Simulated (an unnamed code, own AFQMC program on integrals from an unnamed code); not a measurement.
**The indium atom (doublet): quantum Monte Carlo beside coupled cluster, def2-SVP**

Aim: compute the indium atom (doublet) with auxiliary-field quantum Monte Carlo on the same integrals as coupled cluster, and set the energies side by side.

Computed with the unnamed code, Gaussian basis, and an in-house AFQMC program on its integrals; all values are calculated. Level: def2-SVP, frozen cores.

To be run: Full CI; PBE (unrestricted); r2SCAN (unrestricted); PBE0 (unrestricted); B3LYP (unrestricted); wB97M-V (unrestricted); B2PLYP (unrestricted); CCSD(T) on UHF; Full CI; Full CI (quartet); Phaseless AFQMC, CISD trial on UHF; Free-projection AFQMC, CISD trial on UHF.

1 further run of the same task is left out (it didn't finish).

## Step 1: The atom

A free atom, in its lowest state of this spin that the program finds. No spin-orbit coupling is included. Elements past krypton take def2 core potentials.

1 atom, charge 0, spin multiplicity 2.

## Step 2: Full CI

Input file in.yaml:

```yaml
crystal:
  periodic: [false, false, false]
  atoms:
    - {symbol: In, position_ang: [0.000000, 0.000000, 0.000000]}
basis:
  gaussian: {orbitals: def2-SVP}
magnetization: {spin_polarized: false, initial_magnetization: 1}
correlation: {method: fci, electrons: outside_noble_gas}
```

The run is started by

```bash
$ dft run in.yaml --threads 1 --pin off --events-out ev --progress --plain --max-ram 24576MiB --backend cuda --devices 0, --max-vram 18GiB
```

Log:

```text
Functional definition: HF
  name "HF"
  cite "Fock, Z. Phys. 61, 126 (1930) doi:10.1007/BF01340294"
  parent pbe
  exchange = exact_x
  correlation = 0
215 factors; integrals over basis functions are off by at most 2.6e-8 eV
mean field evaluation 1: about -5148.3856 eV, gradient 2.0e0 eV
mean field evaluation 2: about -5148.3856 eV, gradient 2.0e0 eV
mean field evaluation 4: about -5148.4982 eV, gradient 2.9e-1 eV
mean field evaluation 8: about -5148.4983 eV, gradient 3.7e-7 eV
mean field evaluation 16: about -5148.4983 eV, gradient 6.2e-7 eV
mean field evaluation 32: about -5148.4983 eV, gradient 2.2e-4 eV
mean field -5148.49830290 eV, -189.2038228539 hartree, gradient 7.5e-6 eV, S^2 0.750000; 3 other end points of the search recorded, 0 dependent functions left out
9 core orbitals not correlated: weight in the atoms' cores, before any rotation towards them, 1.000 or more for the frozen orbitals, at most 0.000 for the correlated occupied ones
reference -5148.49830290 eV, -189.2038228539 hartree; 2, 1 occupied and 15, 16 virtual orbitals, 215 factors
state -5149.60730618 eV, -189.2445779729 hartree
Total energy: -5149.60730618 eV, -189.2445779729 hartree
```

Wall time 6.5 s (1 × NVIDIA H100 80GB HBM3 with 1 thread of AMD EPYC 7R13 (Zen 3), shared host); peak host memory 1.5 GiB.

From the report: 303 determinants, symmetry B3u.

## Step 3: PBE (unrestricted)

Input file in.yaml:

```yaml
crystal:
  periodic: [false, false, false]
  atoms:
    - {symbol: In, position_ang: [0.000000, 0.000000, 0.000000]}
basis:
  gaussian: {orbitals: def2-SVP}
magnetization: {spin_polarized: true, initial_magnetization: 1}
hamiltonian: {xc: {name: PBE}}
output: {orbitals: {seedname: orbitals}}
```

The run is started by

```bash
$ dft run in.yaml --threads 1 --pin off --events-out ev --progress --plain --max-ram 8192MiB --backend cpu
```

Log:

```text
Functional definition: PBE
  name "PBE"
  cite "Perdew, Burke & Ernzerhof, Phys. Rev. Lett. 77, 3865 (1996) doi:10.1103/PhysRevLett.77.3865"
  parent pbe
  parameter kappa = 0.804
  parameter beta = 0.06672455060314922
  exchange = pbe_x(kappa = kappa, mu = beta*pi^2/3)
  correlation = pbe_c(beta = beta)
153 factors; integrals over basis functions are off by at most 4.7e-5 eV
mean field evaluation 1: about -5173.1745 eV, gradient 2.5e0 eV
mean field evaluation 2: about -5173.2083 eV, gradient 9.6e-1 eV
mean field evaluation 4: about -5173.2097 eV, gradient 2.3e-1 eV
mean field evaluation 8: about -5173.2099 eV, gradient 8.1e-6 eV
mean field evaluation 16: about -5173.2099 eV, gradient 1.9e-5 eV
mean field -5173.20992261 eV, -190.1119581283 hartree, gradient 8.2e-6 eV, S^2 0.751565; 1 other end points of the search recorded, 0 dependent functions left out
reference -5173.20994932 eV, -190.1119591098 hartree; 11, 10 occupied and 15, 16 virtual orbitals, 153 factors
Total energy: -5173.20994932 eV, -190.1119591098 hartree
```

It took 0.61 s on 1 thread of AMD EPYC 7R13 (Zen 3), shared host; peak memory 1.5 GiB.

From the report: ⟨S²⟩ of the determinant 0.752 (pure doublet: 0.75).

## Step 4: r2SCAN (unrestricted)

Edit in.yaml of step 3 so:

```diff
@@ -7,3 +7,2 @@
 magnetization: {spin_polarized: true, initial_magnetization: 1}
-hamiltonian: {xc: {name: PBE}}
-output: {orbitals: {seedname: orbitals}}
+hamiltonian: {xc: {name: r2SCAN}}
```

The command is unchanged.

Log:

```text
Functional definition: r2SCAN
  name "r2SCAN"
  cite "Furness, Kaplan, Ning, Perdew & Sun, J. Phys. Chem. Lett. 11, 8208 (2020) doi:10.1021/acs.jpclett.0c02405"
  cite "Furness, Kaplan, Ning, Perdew & Sun, J. Phys. Chem. Lett. 11, 9248 (2020) doi:10.1021/acs.jpclett.0c03077"
  parent r2scan
  parameter k0 = 0.174
  parameter k1 = 0.065
  parameter a1 = 4.9479
  exchange = r2scan_x(k0 = k0, k1 = k1, a1 = a1)
  correlation = r2scan_c
153 factors; integrals over basis functions are off by at most 4.7e-5 eV
mean field evaluation 1: about -5174.9246 eV, gradient 2.1e0 eV
mean field evaluation 2: about -5174.9680 eV, gradient 5.0e-1 eV
mean field evaluation 4: about -5174.9698 eV, gradient 2.0e-1 eV
mean field evaluation 8: about -5174.9700 eV, gradient 2.2e-4 eV
mean field evaluation 16: about -5174.9700 eV, gradient 3.8e-4 eV
mean field -5174.96997061 eV, -190.1766386994 hartree, gradient 1.9e-5 eV, S^2 0.754210; 1 other end points of the search recorded, 0 dependent functions left out
reference -5174.96998349 eV, -190.1766391728 hartree; 11, 10 occupied and 15, 16 virtual orbitals, 153 factors
Total energy: -5174.96998349 eV, -190.1766391728 hartree
```

Run time: 1.5 s. Hardware: 1 thread of AMD EPYC 7R13 (Zen 3), shared host; peak memory 1.5 GiB.

From the report: ⟨S²⟩ of the determinant 0.754 (pure doublet: 0.75).

## Step 5: PBE0 (unrestricted)

Edit in.yaml of step 4 so:

```diff
@@ -7,2 +7,3 @@
 magnetization: {spin_polarized: true, initial_magnetization: 1}
-hamiltonian: {xc: {name: r2SCAN}}
+hamiltonian: {xc: {name: PBE0}}
+output: {orbitals: {seedname: orbitals}}
```

The command is unchanged.

Log:

```text
Functional definition: PBE0
  name "PBE0"
  cite "Adamo & Barone, J. Chem. Phys. 110, 6158 (1999) doi:10.1063/1.478522"
  cite "Perdew, Burke & Ernzerhof, Phys. Rev. Lett. 77, 3865 (1996) doi:10.1103/PhysRevLett.77.3865"
  parent pbe
  parameter a = 0.25
  parameter kappa = 0.804
  parameter beta = 0.06672455060314922
  exchange = (1 - a)*pbe_x(kappa = kappa, mu = beta*pi^2/3) + a*exact_x
  correlation = pbe_c(beta = beta)
153 factors; integrals over basis functions are off by at most 4.7e-5 eV
mean field evaluation 1: about -5173.1183 eV, gradient 1.6e0 eV
mean field evaluation 2: about -5173.1432 eV, gradient 2.7e-1 eV
mean field evaluation 4: about -5173.1425 eV, gradient 2.7e-1 eV
mean field evaluation 8: about -5173.1434 eV, gradient 7.5e-4 eV
mean field evaluation 16: about -5173.1434 eV, gradient 3.2e-5 eV
mean field -5173.14335420 eV, -190.1095117845 hartree, gradient 6.0e-6 eV, S^2 0.752592; 1 other end points of the search recorded, 0 dependent functions left out
reference -5173.14337413 eV, -190.1095125169 hartree; 11, 10 occupied and 15, 16 virtual orbitals, 153 factors
Total energy: -5173.14337413 eV, -190.1095125169 hartree
```

Run time: 0.76 s. Hardware: 1 thread of AMD EPYC 7R13 (Zen 3), shared host; peak memory 1.5 GiB.

From the report: ⟨S²⟩ of the determinant 0.753 (pure doublet: 0.75).

## Step 6: B3LYP (unrestricted)

Edit in.yaml of step 5 so:

```diff
@@ -7,3 +7,2 @@
 magnetization: {spin_polarized: true, initial_magnetization: 1}
-hamiltonian: {xc: {name: PBE0}}
-output: {orbitals: {seedname: orbitals}}
+hamiltonian: {xc: {name: B3LYP}}
```

Launched as before.

Log:

```text
Functional definition: B3LYP
  name "B3LYP"
  cite "Stephens, Devlin, Chabalowski & Frisch, J. Phys. Chem. 98, 11623 (1994) doi:10.1021/j100096a001"
  cite "Becke, Phys. Rev. A 38, 3098 (1988) doi:10.1103/PhysRevA.38.3098"
  cite "Lee, Yang & Parr, Phys. Rev. B 37, 785 (1988) doi:10.1103/PhysRevB.37.785"
  cite "Vosko, Wilk & Nusair, Can. J. Phys. 58, 1200 (1980) doi:10.1139/p80-159"
  parameter a0 = 0.2
  parameter ax = 0.72
  parameter ac = 0.81
  exchange = (1 - a0 - ax)*slater_x + ax*b88_x + a0*exact_x
  correlation = (1 - ac)*vwn_rpa_c + ac*lyp_c
153 factors; integrals over basis functions are off by at most 4.7e-5 eV
mean field evaluation 1: about -5175.0859 eV, gradient 1.7e0 eV
mean field evaluation 2: about -5175.1070 eV, gradient 3.2e-1 eV
mean field evaluation 4: about -5175.1065 eV, gradient 3.2e-1 eV
mean field evaluation 8: about -5175.1070 eV, gradient 8.7e-4 eV
mean field evaluation 16: about -5175.1070 eV, gradient 2.2e-4 eV
mean field evaluation 32: about -5175.1070 eV, gradient 2.1e-5 eV
mean field -5175.10695165 eV, -190.1816726597 hartree, gradient 1.6e-5 eV, S^2 0.751572; 7 other end points of the search recorded, 0 dependent functions left out
reference -5175.10709804 eV, -190.1816780392 hartree; 11, 10 occupied and 15, 16 virtual orbitals, 153 factors
Total energy: -5175.10709804 eV, -190.1816780392 hartree
```

Run time: 1.5 s. Hardware: 1 thread of AMD EPYC 7R13 (Zen 3), shared host; peak memory 1.5 GiB.

From the report: ⟨S²⟩ of the determinant 0.752 (pure doublet: 0.75).

## Step 7: wB97M-V (unrestricted)

Edit in.yaml of step 6 so:

```diff
@@ -7,2 +7,3 @@
 magnetization: {spin_polarized: true, initial_magnetization: 1}
-hamiltonian: {xc: {name: B3LYP}}
+hamiltonian: {xc: {name: wB97M-V}}
+output: {orbitals: {seedname: orbitals}}
```

Same command.

Log:

```text
Functional definition: wB97M-V
  name "wB97M-V"
  cite "Mardirossian & Head-Gordon, J. Chem. Phys. 144, 214110 (2016) doi:10.1063/1.4952647"
  cite "Becke, J. Chem. Phys. 107, 8554 (1997) doi:10.1063/1.475007"
  cite "Vydrov & Van Voorhis, J. Chem. Phys. 133, 244103 (2010) doi:10.1063/1.3521275"
  # Of w^i u^j: cxij and so on, Table III.
  parameter omega = 0.3/bohr
  parameter cx = 0.15
  parameter cx01 = 1.007
  parameter cx10 = 0.259
  parameter css00 = 0.443
  parameter css04 = -1.437
  parameter css10 = -4.535
  parameter css20 = -3.390
  parameter css43 = 4.278
  parameter cos00 = 1.000
  parameter cos10 = 1.358
  parameter cos20 = 2.924
  parameter cos21 = -8.812
  parameter cos60 = -1.390
  parameter cos61 = 9.142
  parameter b = 6.0
  parameter c = 0.01
  gx(w, u) = 1 - cx + cx01*u + cx10*w
  gss(w, u) = css00 + css04*u^4 + css10*w + css20*w^2 + css43*w^4*u^3
  gos(w, u) = cos00 + cos10*w + (cos20 + cos21*u)*w^2 + (cos60 + cos61*u)*w^6
  exchange = spin_sum(e_x_unif_sr(omega)*gx(b97_w, b97_u_x)) + cx*exact_x_sr(omega) + exact_x_lr(omega)
  correlation = spin_sum(e_c_pw_mod_same_spin*gss(b97_w, b97_u_same))
      + integral(e_c_pw_mod_opposite_spin*gos(b97_w_opposite, b97_u_opposite)) + vv10(b, c)
153 factors; integrals over basis functions are off by at most 4.7e-5 eV
69 factors; integrals over basis functions are off by at most 2.3e-5 eV
mean field evaluation 1: about -5171.6215 eV, gradient 2.0e0 eV
mean field evaluation 2: about -5171.6797 eV, gradient 6.2e-1 eV
mean field evaluation 4: about -5171.6859 eV, gradient 2.3e-1 eV
mean field evaluation 8: about -5171.6864 eV, gradient 1.2e-3 eV
mean field evaluation 16: about -5171.6864 eV, gradient 1.0e-5 eV
mean field -5171.68638374 eV, -190.0559691077 hartree, gradient 1.0e-5 eV, S^2 0.752401; 0 other end points of the search recorded, 0 dependent functions left out
reference -5171.68640942 eV, -190.0559700511 hartree; 11, 10 occupied and 15, 16 virtual orbitals, 153 factors
Total energy: -5171.68640942 eV, -190.0559700511 hartree
```

It took 1.9 s on 1 thread of AMD EPYC 7R13 (Zen 3), shared host; peak memory 1.5 GiB.

From the report: ⟨S²⟩ of the determinant 0.752 (pure doublet: 0.75).

## Step 8: B2PLYP (unrestricted)

Edit in.yaml of step 7 so:

```diff
@@ -7,3 +7,3 @@
 magnetization: {spin_polarized: true, initial_magnetization: 1}
-hamiltonian: {xc: {name: wB97M-V}}
-output: {orbitals: {seedname: orbitals}}
+hamiltonian: {xc: {name: B2PLYP}}
+correlation: {electrons: outside_noble_gas}
```

Same command.

Log:

```text
Functional definition: B2PLYP
  name "B2PLYP"
  cite "Grimme, J. Chem. Phys. 124, 034108 (2006) doi:10.1063/1.2148954"
  cite "Becke, Phys. Rev. A 38, 3098 (1988) doi:10.1103/PhysRevA.38.3098"
  cite "Lee, Yang & Parr, Phys. Rev. B 37, 785 (1988) doi:10.1103/PhysRevB.37.785"
  parameter a = 0.53
  parameter c = 0.27
  exchange = (1 - a)*b88_x + a*exact_x
  correlation = (1 - c)*lyp_c + c*(mp2_os + mp2_ss)
153 factors; integrals over basis functions are off by at most 4.7e-5 eV
mean field evaluation 1: about -5165.1824 eV, gradient 1.7e0 eV
mean field evaluation 2: about -5165.1823 eV, gradient 1.7e0 eV
mean field evaluation 4: about -5165.2285 eV, gradient 5.7e-2 eV
mean field evaluation 8: about -5165.2285 eV, gradient 2.0e-3 eV
mean field -5165.22849423 eV, -189.8186460455 hartree, gradient 3.1e-6 eV, S^2 0.753487; 0 other end points of the search recorded, 0 dependent functions left out
9 core orbitals not correlated: weight in the atoms' cores, before any rotation towards them, 1.000 or more for the frozen orbitals, at most 0.000 for the correlated occupied ones
reference -5165.22858662 eV, -189.8186494406 hartree; 2, 1 occupied and 15, 16 virtual orbitals, 153 factors
second order -0.90223233 eV of doubles, -0.00000000 eV of singles
Total energy: -5165.47218935 eV, -189.8276016757 hartree
```

Wall time 0.49 s (1 thread of AMD EPYC 7R13 (Zen 3), shared host); peak memory 1.5 GiB.

From the report: ⟨S²⟩ of the determinant 0.753 (pure doublet: 0.75).

## Step 9: CCSD(T) on UHF

Input file in.yaml:

```yaml
crystal:
  periodic: [false, false, false]
  atoms:
    - {symbol: In, position_ang: [0.000000, 0.000000, 0.000000]}
basis:
  gaussian: {orbitals: def2-SVP}
magnetization: {spin_polarized: true, initial_magnetization: 1}
correlation: {method: ccsd_t, electrons: outside_noble_gas, hamiltonian_folder: ham}
```

The run is started by

```bash
$ dft run in.yaml --threads 1 --pin off --events-out ev --progress --plain --max-ram 24576MiB --backend cuda --devices 0, --max-vram 18GiB
```

Log:

```text
Functional definition: HF
  name "HF"
  cite "Fock, Z. Phys. 61, 126 (1930) doi:10.1007/BF01340294"
  parent pbe
  exchange = exact_x
  correlation = 0
153 factors; integrals over basis functions are off by at most 4.7e-5 eV
mean field evaluation 1: about -5148.4203 eV, gradient 2.6e0 eV
mean field evaluation 2: about -5148.4203 eV, gradient 2.6e0 eV
mean field evaluation 4: about -5148.5667 eV, gradient 1.5e-1 eV
mean field evaluation 8: about -5148.5667 eV, gradient 2.3e-6 eV
mean field evaluation 16: about -5148.5667 eV, gradient 2.5e-3 eV
mean field evaluation 32: about -5148.5667 eV, gradient 1.1e-3 eV
mean field evaluation 64: about -5148.5667 eV, gradient 1.5e-2 eV
mean field -5148.56669010 eV, -189.2063360374 hartree, gradient 5.0e-6 eV, S^2 0.758799; 4 other end points of the search recorded, 0 dependent functions left out
9 core orbitals not correlated: weight in the atoms' cores, before any rotation towards them, 1.000 or more for the frozen orbitals, at most 0.000 for the correlated occupied ones
reference -5148.56669010 eV, -189.2063360374 hartree; 2, 1 occupied and 15, 16 virtual orbitals, 153 factors
second order -0.69183098 eV of doubles, -0.00000000 eV of singles
cycle   1  -0.90994288 eV  change   -2.2e-1 eV  update   5.3e-2
cycle   2  -1.02621339 eV  change   -1.2e-1 eV  update   2.1e-2
cycle   3  -1.02942065 eV  change   -3.2e-3 eV  update   3.6e-3
cycle   4  -1.03099927 eV  change   -1.6e-3 eV  update   5.6e-4
cycle   5  -1.03039472 eV  change    6.0e-4 eV  update   8.8e-5
cycle   6  -1.03062656 eV  change   -2.3e-4 eV  update   3.1e-5
cycle   7  -1.03057624 eV  change    5.0e-5 eV  update   8.7e-6
cycle   8  -1.03057560 eV  change    6.3e-7 eV  update   5.7e-7
perturbative correction -0.01103157 eV, -0.0004054026 hartree
Total energy: -5149.60829727 eV, -189.2446143949 hartree
```

Wall time 7.5 s (1 × NVIDIA H100 80GB HBM3 with 1 thread of AMD EPYC 7R13 (Zen 3), shared host); peak host memory 1.5 GiB.

From the report: ⟨S²⟩ of the determinant 0.759 (pure doublet: 0.75); correlation -1.0416 eV; T1 0.010; largest double amplitude 0.09.

This run also writes the integrals to the folder ham.

## Step 10: Full CI

Input file in.yaml:

```yaml
hamiltonian:
  integrals:
    folder: ../ham
correlation: {method: fci}
```

The command is unchanged.

Log:

```text
Functional definition: HF
  name "HF"
  cite "Fock, Z. Phys. 61, 126 (1930) doi:10.1007/BF01340294"
  parent pbe
  exchange = exact_x
  correlation = 0
reference -5148.56669010 eV, -189.2063360374 hartree; 2, 1 occupied and 15, 16 virtual orbitals, 153 factors
state -5149.61337186 eV, -189.2448008826 hartree
Total energy: -5149.61337186 eV, -189.2448008826 hartree
```

It took 4.6 s on 1 × NVIDIA H100 80GB HBM3 with 1 thread of AMD EPYC 7R13 (Zen 3), shared host; peak host memory 1.5 GiB.

From the report: 303 determinants.

## Step 11: Full CI (quartet)

Input file in.yaml:

```yaml
crystal:
  periodic: [false, false, false]
  atoms:
    - {symbol: In, position_ang: [0.000000, 0.000000, 0.000000]}
basis:
  gaussian: {orbitals: def2-SVP}
magnetization: {spin_polarized: false, initial_magnetization: 3}
correlation: {method: fci, electrons: outside_noble_gas}
```

The command is unchanged.

Log:

```text
Functional definition: HF
  name "HF"
  cite "Fock, Z. Phys. 61, 126 (1930) doi:10.1007/BF01340294"
  parent pbe
  exchange = exact_x
  correlation = 0
215 factors; integrals over basis functions are off by at most 2.6e-8 eV
mean field evaluation 1: about -5144.7280 eV, gradient 7.2e0 eV
mean field evaluation 2: about -5144.7280 eV, gradient 7.2e0 eV
mean field evaluation 4: about -5145.6041 eV, gradient 7.5e-1 eV
mean field evaluation 8: about -5145.6100 eV, gradient 1.3e-1 eV
mean field evaluation 16: about -5145.6096 eV, gradient 3.9e-1 eV
mean field evaluation 32: about -5145.6101 eV, gradient 1.8e-6 eV
mean field -5145.61007681 eV, -189.0976825031 hartree, gradient 1.8e-6 eV, S^2 3.750000; 3 other end points of the search recorded, 0 dependent functions left out
mean field evaluation 64: about -5145.6724 eV, gradient 1.5e-1 eV
9 core orbitals not correlated: weight in the atoms' cores, before any rotation towards them, 1.000 or more for the frozen orbitals, at most 0.000 for the correlated occupied ones
reference -5145.61007681 eV, -189.0976825031 hartree; 3, 0 occupied and 14, 17 virtual orbitals, 215 factors
state -5145.83772898 eV, -189.1060485660 hartree
Total energy: -5145.83772898 eV, -189.1060485660 hartree
```

Wall time 9.5 s (1 × NVIDIA H100 80GB HBM3 with 1 thread of AMD EPYC 7R13 (Zen 3), shared host); peak host memory 1.5 GiB.

From the report: 87 determinants, symmetry B2g.

(Part 1 of 2 ends here.)
